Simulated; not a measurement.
# NiSb2: which magnetic state does the SCF reach?

Aim: see which self-consistent states NiSb2 reaches from different starts at one fixed geometry, and which of them is lowest. NiSb2 is taken in its deposited structure (space group Pnnm), 6 atoms in the cell. Source: COD entry 9012583, which need not be the ambient phase.

Computed with an electronic-structure code (DFT PBE+U, PAW, plane waves, scalar-relativistic; U − J = 2.2 eV on Ni d, unless a step's input says otherwise).

### Step 1. The system as given

The structure is orthorhombic, space group Pnnm (No. 58). Conventional cell: a = 5.184 Å, b = 6.318 Å, c = 3.481 Å, α = 90.00°, β = 90.00°, γ = 90.00°. Ni (site symmetry 2/m) is surrounded by 6 Sb at 2.44 to 2.54 Å. Around Sb (site symmetry m) lie 3 Ni at 2.44 to 2.54 Å.

As a file:

```cif
data_structure
_symmetry_space_group_name_H-M 'P 1'
_symmetry_Int_Tables_number 1
_cell_length_a 5.1837
_cell_length_b 6.3184
_cell_length_c 3.4808
_cell_angle_alpha 90.000
_cell_angle_beta 90.000
_cell_angle_gamma 90.000
_cell_volume 114.01
loop_
_atom_site_label
_atom_site_type_symbol
_atom_site_fract_x
_atom_site_fract_y
_atom_site_fract_z
_atom_site_occupancy
Ni1 Ni 0.00000 0.00000 0.00000 1
Ni2 Ni 0.50000 0.50000 0.50000 1
Sb1 Sb 0.21890 0.35930 0.00000 1
Sb2 Sb 0.78110 0.64070 0.00000 1
Sb3 Sb 0.71890 0.14070 0.50000 1
Sb4 Sb 0.28110 0.85930 0.50000 1
```

Labels such as Sb6 number the atoms in the order of the input file.

Planned first: parallel moments, plain SCF; opposed moments +-, plain SCF; no spin polarisation; spin on, no moments given (the program may seed its own), plain SCF. What is tried next depends on their ends.

“Plain SCF” means no search for lower states. 

The total moment includes the space between the atomic spheres.

### Step 2. Parallel moments, plain SCF

File input.yaml:

```yaml
crystal:
  lattice:
    - [5.1837, 0.0, 0.0]
    - [0.0, 6.3184, 0.0]
    - [0.0, 0.0, 3.4808]
  atoms:
    - { symbol: Ni, position: [0.0, 0.0, 0.0], spin: 2.0 }
    - { symbol: Ni, position: [0.5, 0.5, 0.5], spin: 2.0 }
    - { symbol: Sb, position: [0.2189, 0.3593, 0.0] }
    - { symbol: Sb, position: [0.7811, 0.6407, 0.0] }
    - { symbol: Sb, position: [0.7189, 0.1407, 0.5] }
    - { symbol: Sb, position: [0.2811, 0.8593, 0.5] }
magnetization:
  spin_polarized: true
hamiltonian:
  xc: pbe
  pseudopotentials: { kind: paw }
  hubbard: { sites: [{ species: Ni, l: d, u_eff: 2.2 }] }
basis:
  ecutwfc: 420
kpoints:
  mp_grid: { grid: [6, 5, 8] }
scf:
  occupations: { method: fermi_dirac, width: 0.1 }
  lower_state_search: "off"
output:
  forces: true
  stress: true
```

The log of the run, cut to the lines that bear on the results:

```text
Ni: projections on atomic orbitals take those of the free atom [Ne] 3s2 3p6 3d8 4s2, of charge +0.00 (hamiltonian.pseudopotentials.projection_atoms); the dataset's partial waves leave at most 1.6e-6 of an orbital's norm unspanned inside its sphere
Sb: projections on atomic orbitals take those of the free atom [Kr] 4d10 5s2 5p3, of charge +0.00 (hamiltonian.pseudopotentials.projection_atoms); the dataset's partial waves leave at most 3.6e-6 of an orbital's norm unspanned inside its sphere
[...]
Pseudopotentials: kind: paw
Pseudopotential: Ni, paw, valence charge 18, recommended cutoff 420 eV (normal), Ni.paw
Pseudopotential: Sb, paw, valence charge 15, recommended cutoff 420 eV (normal), Sb.paw
Functional definition: PBE
[...]
Crystal: 6 atoms, lattice volume = 114.006 Å³
Basis set: ecut = 420 eV, 2231 PW (Γ), exchange–correlation on 72×90×48 points (8 copies of the dense FFT grid, shifted against one another)
Bands: 60, of which v1, the nominal top of the filled ones, is band 48 counted from 1 (47 counted from 0)
Symmetry: 8 space group operations
Space group: Pnnm (ITA 58), of the structure as read, at distance tolerance 4.8e-5 Å
Magnetic group: BNS 58.393 (UNI 491), of the structure as read, at distance tolerance 4.8e-5 Å
k-points: 60 of 240
[...]
Starting moments: Σ|m| = 4 μB on 2 of 6 sites
[...]
SCF iter   1: F=—  HF=-37617.720207 eV  |F-HF|=—  |Δ(HF+E_count)|=         —  Δρ=1.76e-1 (↑3.46e-2 ↓1.76e-1)  dr2=2.63e1  dr2_m=1.11e1  M=0.453 μB ∫|m|=0.764 μB  β_m=0.30  ethr=3.10e-3  ⟨swp⟩=8.2  Hψ=29862  notcnv=0  defer=93
[...]
WARN: the starting moments were not kept: the SCF closed with an absolute magnetisation of 5.3e-6 μB, where they sum to 4 μB in size (2 sites). That is at most 0.1 of that sum. Measured as dr2_m measures the in/out step, that magnetisation stands 1.3e-11 eV from none, at or under the [...]
the last iteration of the SCF fills more bands at one k-point than at another: 46 at σ=↑ k=25 and 50 at σ=↑ k=9; 46 at σ=↓ k=25 and 50 at σ=↓ k=9 (a band counts as filled where it holds over half of its capacity, the bands of one level by their mean; [...]
SCF converged after 13 iterations
Magnetization: 0.0000 μB (48.0000 up, 48.0000 down)
Absolute magnetization: 0.0000 μB (∫|ρ↑−ρ↓|, with the PAW one-centre terms)
Spin contamination: 0.0000 ħ² per cell (⟨S²⟩ above its minimum at these occupations)
Per-site moments (μB) at R_I (Å): [(-1.044463593791889e-6, 1.0055665837828462), (-1.0444635943815161e-6, 1.0055665837828462), (1.6828469576328388e-8, 1.0055665837828462), (1.682846944968759e-8, 1.0055665837828465), (1.6828469741527226e-8, 1.0055665837828462), (1.68284700064328e-8, [...]
Free energy (F): -37615.704733 eV
[...]
E sigma→0 (E₀):  -37615.661059 eV
Entropy (-TS):   -0.087349 eV (-14.558 meV/atom)
Fermi energy:    14.994458 eV
[...]
--- Forces (eV/Å), atoms counted from 1 ---
  atom   1  Ni     0.00000000    -0.00000000     0.00000000
  atom   2  Ni     0.00000000    -0.00000000     0.00000000
  atom   3  Sb    -0.92441724    -0.36651015     0.00000000
  atom   4  Sb     0.92441724     0.36651015    -0.00000000
  atom   5  Sb    -0.92441724     0.36651015     0.00000000
  atom   6  Sb     0.92441724    -0.36651015    -0.00000000
[...]
--- Stress (GPa, compression-positive) ---
       16.186011       0.000000      -0.000000
        0.000000       8.668067      -0.000000
       -0.000000      -0.000000      21.937073
  P = ⅓ Tr σ = 15.5971 GPa (155.971 kbar)
Occupation matrices written to <dir>
```

Wall time 27 s (2 threads of an x86-64 CPU, shared host); peak memory 1.1 GiB.

Result: non-magnetic, no gap on the k-mesh.

### Step 3. Opposed moments +-, plain SCF

Changes to input.yaml since step 2:

```diff
@@ -7,3 +7,3 @@
     - { symbol: Ni, position: [0.0, 0.0, 0.0], spin: 2.0 }
-    - { symbol: Ni, position: [0.5, 0.5, 0.5], spin: 2.0 }
+    - { symbol: Ni, position: [0.5, 0.5, 0.5], spin: -2.0 }
     - { symbol: Sb, position: [0.2189, 0.3593, 0.0] }
```

The log of the run, cut to the lines that bear on the results:

```text
[... 14 lines as in an earlier run ...]
Symmetry: 4 space group operations
Space group: P2/m (ITA 10), of the structure as read, at distance tolerance 4.8e-5 Å
Magnetic group: BNS 58.397 (UNI 495), of the structure as read, at distance tolerance 4.8e-5 Å
k-points: 80 of 240
[... 6 lines as in an earlier run ...]
Starting moments: Σ|m| = 4 μB on 2 of 6 sites
Starting magnetic order: altermagnet, d-wave, planar spin-momentum locking; spin-degenerate planes through Γ normal to [0 1 0], [1 0 0] of the run's lattice
[... 2 lines as in an earlier run ...]
SCF iter   1: F=—  HF=-37617.711765 eV  |F-HF|=—  |Δ(HF+E_count)|=         —  Δρ=1.27e-1 (↑1.27e-1 ↓1.27e-1)  dr2=2.64e1  dr2_m=1.12e1  M=-0.000 μB ∫|m|=0.734 μB  β_m=0.30  ethr=3.10e-3  ⟨swp⟩=7.2  Hψ=38441  notcnv=0  defer=221
[...]
[... 1 line as in an earlier run ...]
[...]
[... 1 line as in an earlier run ...]
[...]
WARN: the starting moments were not kept: the SCF closed with an absolute magnetisation of 3.2e-6 μB, where they sum to 4 μB in size (2 sites). That is at most 0.1 of that sum. Measured as dr2_m measures the in/out step, that magnetisation stands 7.1e-12 eV from none, at or under the [...]
WARN: the starting moments were not kept: the SCF closed with an absolute magnetisation of 3.2e-6 μB, where they sum to 4 μB in size (2 sites). That is at most 0.1 of that sum. Measured as dr2_m measures the in/out step, that magnetisation stands 7.1e-12 eV from none, at or under the [...]
[... 1 line as in an earlier run ...]
[...]
SCF converged after 17 iterations
an eigenvalue changed by more than its tolerance at an iteration that met the thresholds in force, so the SCF went on 2 times, its first undamped step at iteration 15: the last check found none over its tolerance
Magnetization: 0.0000 μB (48.0000 up, 48.0000 down)
Absolute magnetization: 0.0000 μB (∫|ρ↑−ρ↓|, with the PAW one-centre terms)
Spin contamination: 0.0000 ħ² per cell (⟨S²⟩ above its minimum at these occupations)
Per-site moments (μB) at R_I (Å): [(1.044939080065103e-6, 1.0055665837828462), (-9.369213122197081e-7, 1.0055665837828462), (2.7838016863929418e-8, 1.0055665837828462), (2.7838016899481458e-8, 1.0055665837828465), (-2.9758673234200008e-8, 1.0055665837828462), (-2.9758673355357142e-8, [...]
Free energy (F): -37615.704733 eV
[...]
E sigma→0 (E₀):  -37615.661059 eV
Entropy (-TS):   -0.087349 eV (-14.558 meV/atom)
Fermi energy:    14.994480 eV
[... 30 lines left out: energy terms, forces, stress ...]
Occupation matrices written to <dir>
```

Wall time 48 s (2 threads of an x86-64 CPU, shared host); peak memory 1.2 GiB.

Nothing new: the 17 iterations lead to the state found in step 2 (non-magnetic).

### Step 4. No spin polarisation

Changes to input.yaml since step 3:

```diff
@@ -6,4 +6,4 @@
   atoms:
-    - { symbol: Ni, position: [0.0, 0.0, 0.0], spin: 2.0 }
-    - { symbol: Ni, position: [0.5, 0.5, 0.5], spin: -2.0 }
+    - { symbol: Ni, position: [0.0, 0.0, 0.0] }
+    - { symbol: Ni, position: [0.5, 0.5, 0.5] }
     - { symbol: Sb, position: [0.2189, 0.3593, 0.0] }
@@ -12,4 +12,2 @@
     - { symbol: Sb, position: [0.2811, 0.8593, 0.5] }
-magnetization:
-  spin_polarized: true
 hamiltonian:
```

The log of the run, cut to the lines that bear on the results:

```text
[... 13 lines as in an earlier run ...]
Bands: 54, of which v1, the nominal top of the filled ones, is band 48 counted from 1 (47 counted from 0)
[... 8 lines as in an earlier run ...]
[...]
[... 2 lines as in an earlier run ...]
SCF iter   1: F=—  HF=-37622.543580 eV  |F-HF|=—  |Δ(HF+E_count)|=         —  Δρ=1.89e-1  dr2=4.08e1  ethr=3.10e-3  ⟨swp⟩=6.9  Hψ=12451  notcnv=0
[...]
SCF iter  11: F=-37615.704733 eV  HF=-37615.704733 eV  |F-HF|=1.63e-8  |Δ(HF+E_count)|=   4.07e-9  Δρ=5.88e-6  dr2=4.53e-8  ethr=1.04e-10  ⟨swp⟩=4.8  Hψ=12346  notcnv=0
the last iteration of the SCF fills more bands at one k-point than at another: 46 at k=25 and 50 at k=9 (a band counts as filled where it holds over half of its capacity, the bands of one level by their mean; [...]
SCF converged after 11 iterations
Free energy (F): -37615.704733 eV
[...]
E sigma→0 (E₀):  -37615.661059 eV
Entropy (-TS):   -0.087349 eV (-14.558 meV/atom)
Fermi energy:    14.994448 eV
[... 30 lines left out: energy terms, forces, stress ...]
Occupation matrices written to <dir>
```

Wall time 12 s (2 threads of an x86-64 CPU, shared host); peak memory 0.84 GiB.

This is the state of step 2 again (non-magnetic), after 11 iterations.

### Step 5. Spin on, no moments given (the program may seed its own), plain SCF

Changes to input.yaml since step 4:

```diff
@@ -26 +26,3 @@
   stress: true
+magnetization:
+  spin_polarized: true
```

The log of the run, cut to the lines that bear on the results:

```text
[... 13 lines as in an earlier run ...]
Bands: 58, of which v1, the nominal top of the filled ones, is band 48 counted from 1 (47 counted from 0)
[... 8 lines as in an earlier run ...]
[...]
[... 2 lines as in an earlier run ...]
SCF iter   1: F=—  HF=-37622.545141 eV  |F-HF|=—  |Δ(HF+E_count)|=         —  Δρ=9.43e-2 (↑9.43e-2 ↓9.43e-2)  dr2=4.08e1  dr2_m=0.00e0  M=0.000 μB ∫|m|=0.000 μB  β_m=0.30  ethr=3.10e-3  ⟨swp⟩=7.3  Hψ=13800  notcnv=0  defer=36
[...]
[... 1 line as in an earlier run ...]
[...]
SCF iter  18: F=-37615.704733 eV  HF=-37615.704733 eV  |F-HF|=1.69e-9  |Δ(HF+E_count)|=  8.37e-10  Δρ=8.15e-7 (↑8.15e-7 ↓8.15e-7)  dr2=5.53e-9  dr2_m=0.00e0  M=0.000 μB ∫|m|=0.000 μB  ethr=8.38e-11  ⟨swp⟩=2.5  Hψ=9983  notcnv=0
[... 1 line as in an earlier run ...]
[...]
SCF converged after 18 iterations
an eigenvalue changed by more than its tolerance at an iteration that met the thresholds in force, so the SCF went on 1 time: the last check found none over its tolerance
Magnetization: 0.0000 μB (48.0000 up, 48.0000 down)
Absolute magnetization: 0.0000 μB (∫|ρ↑−ρ↓|)
Spin contamination: 0.0000 ħ² per cell (⟨S²⟩ above its minimum at these occupations)
Per-site moments (μB) at R_I (Å): [(0.0, 1.0055665837828462), (0.0, 1.0055665837828462), (0.0, 1.0055665837828462), (0.0, 1.0055665837828465), (0.0, 1.0055665837828462), (0.0, 1.0055665837828462)]
Free energy (F): -37615.704733 eV
[...]
E sigma→0 (E₀):  -37615.661059 eV
Entropy (-TS):   -0.087349 eV (-14.558 meV/atom)
Fermi energy:    14.994456 eV
[... 30 lines left out: energy terms, forces, stress ...]
Occupation matrices written to <dir>
```

Wall time 27 s (2 threads of an x86-64 CPU, shared host); peak memory 1 GiB.

This is the state of step 2 again (non-magnetic), after 18 iterations.

(Part 1 of 2 ends here.)
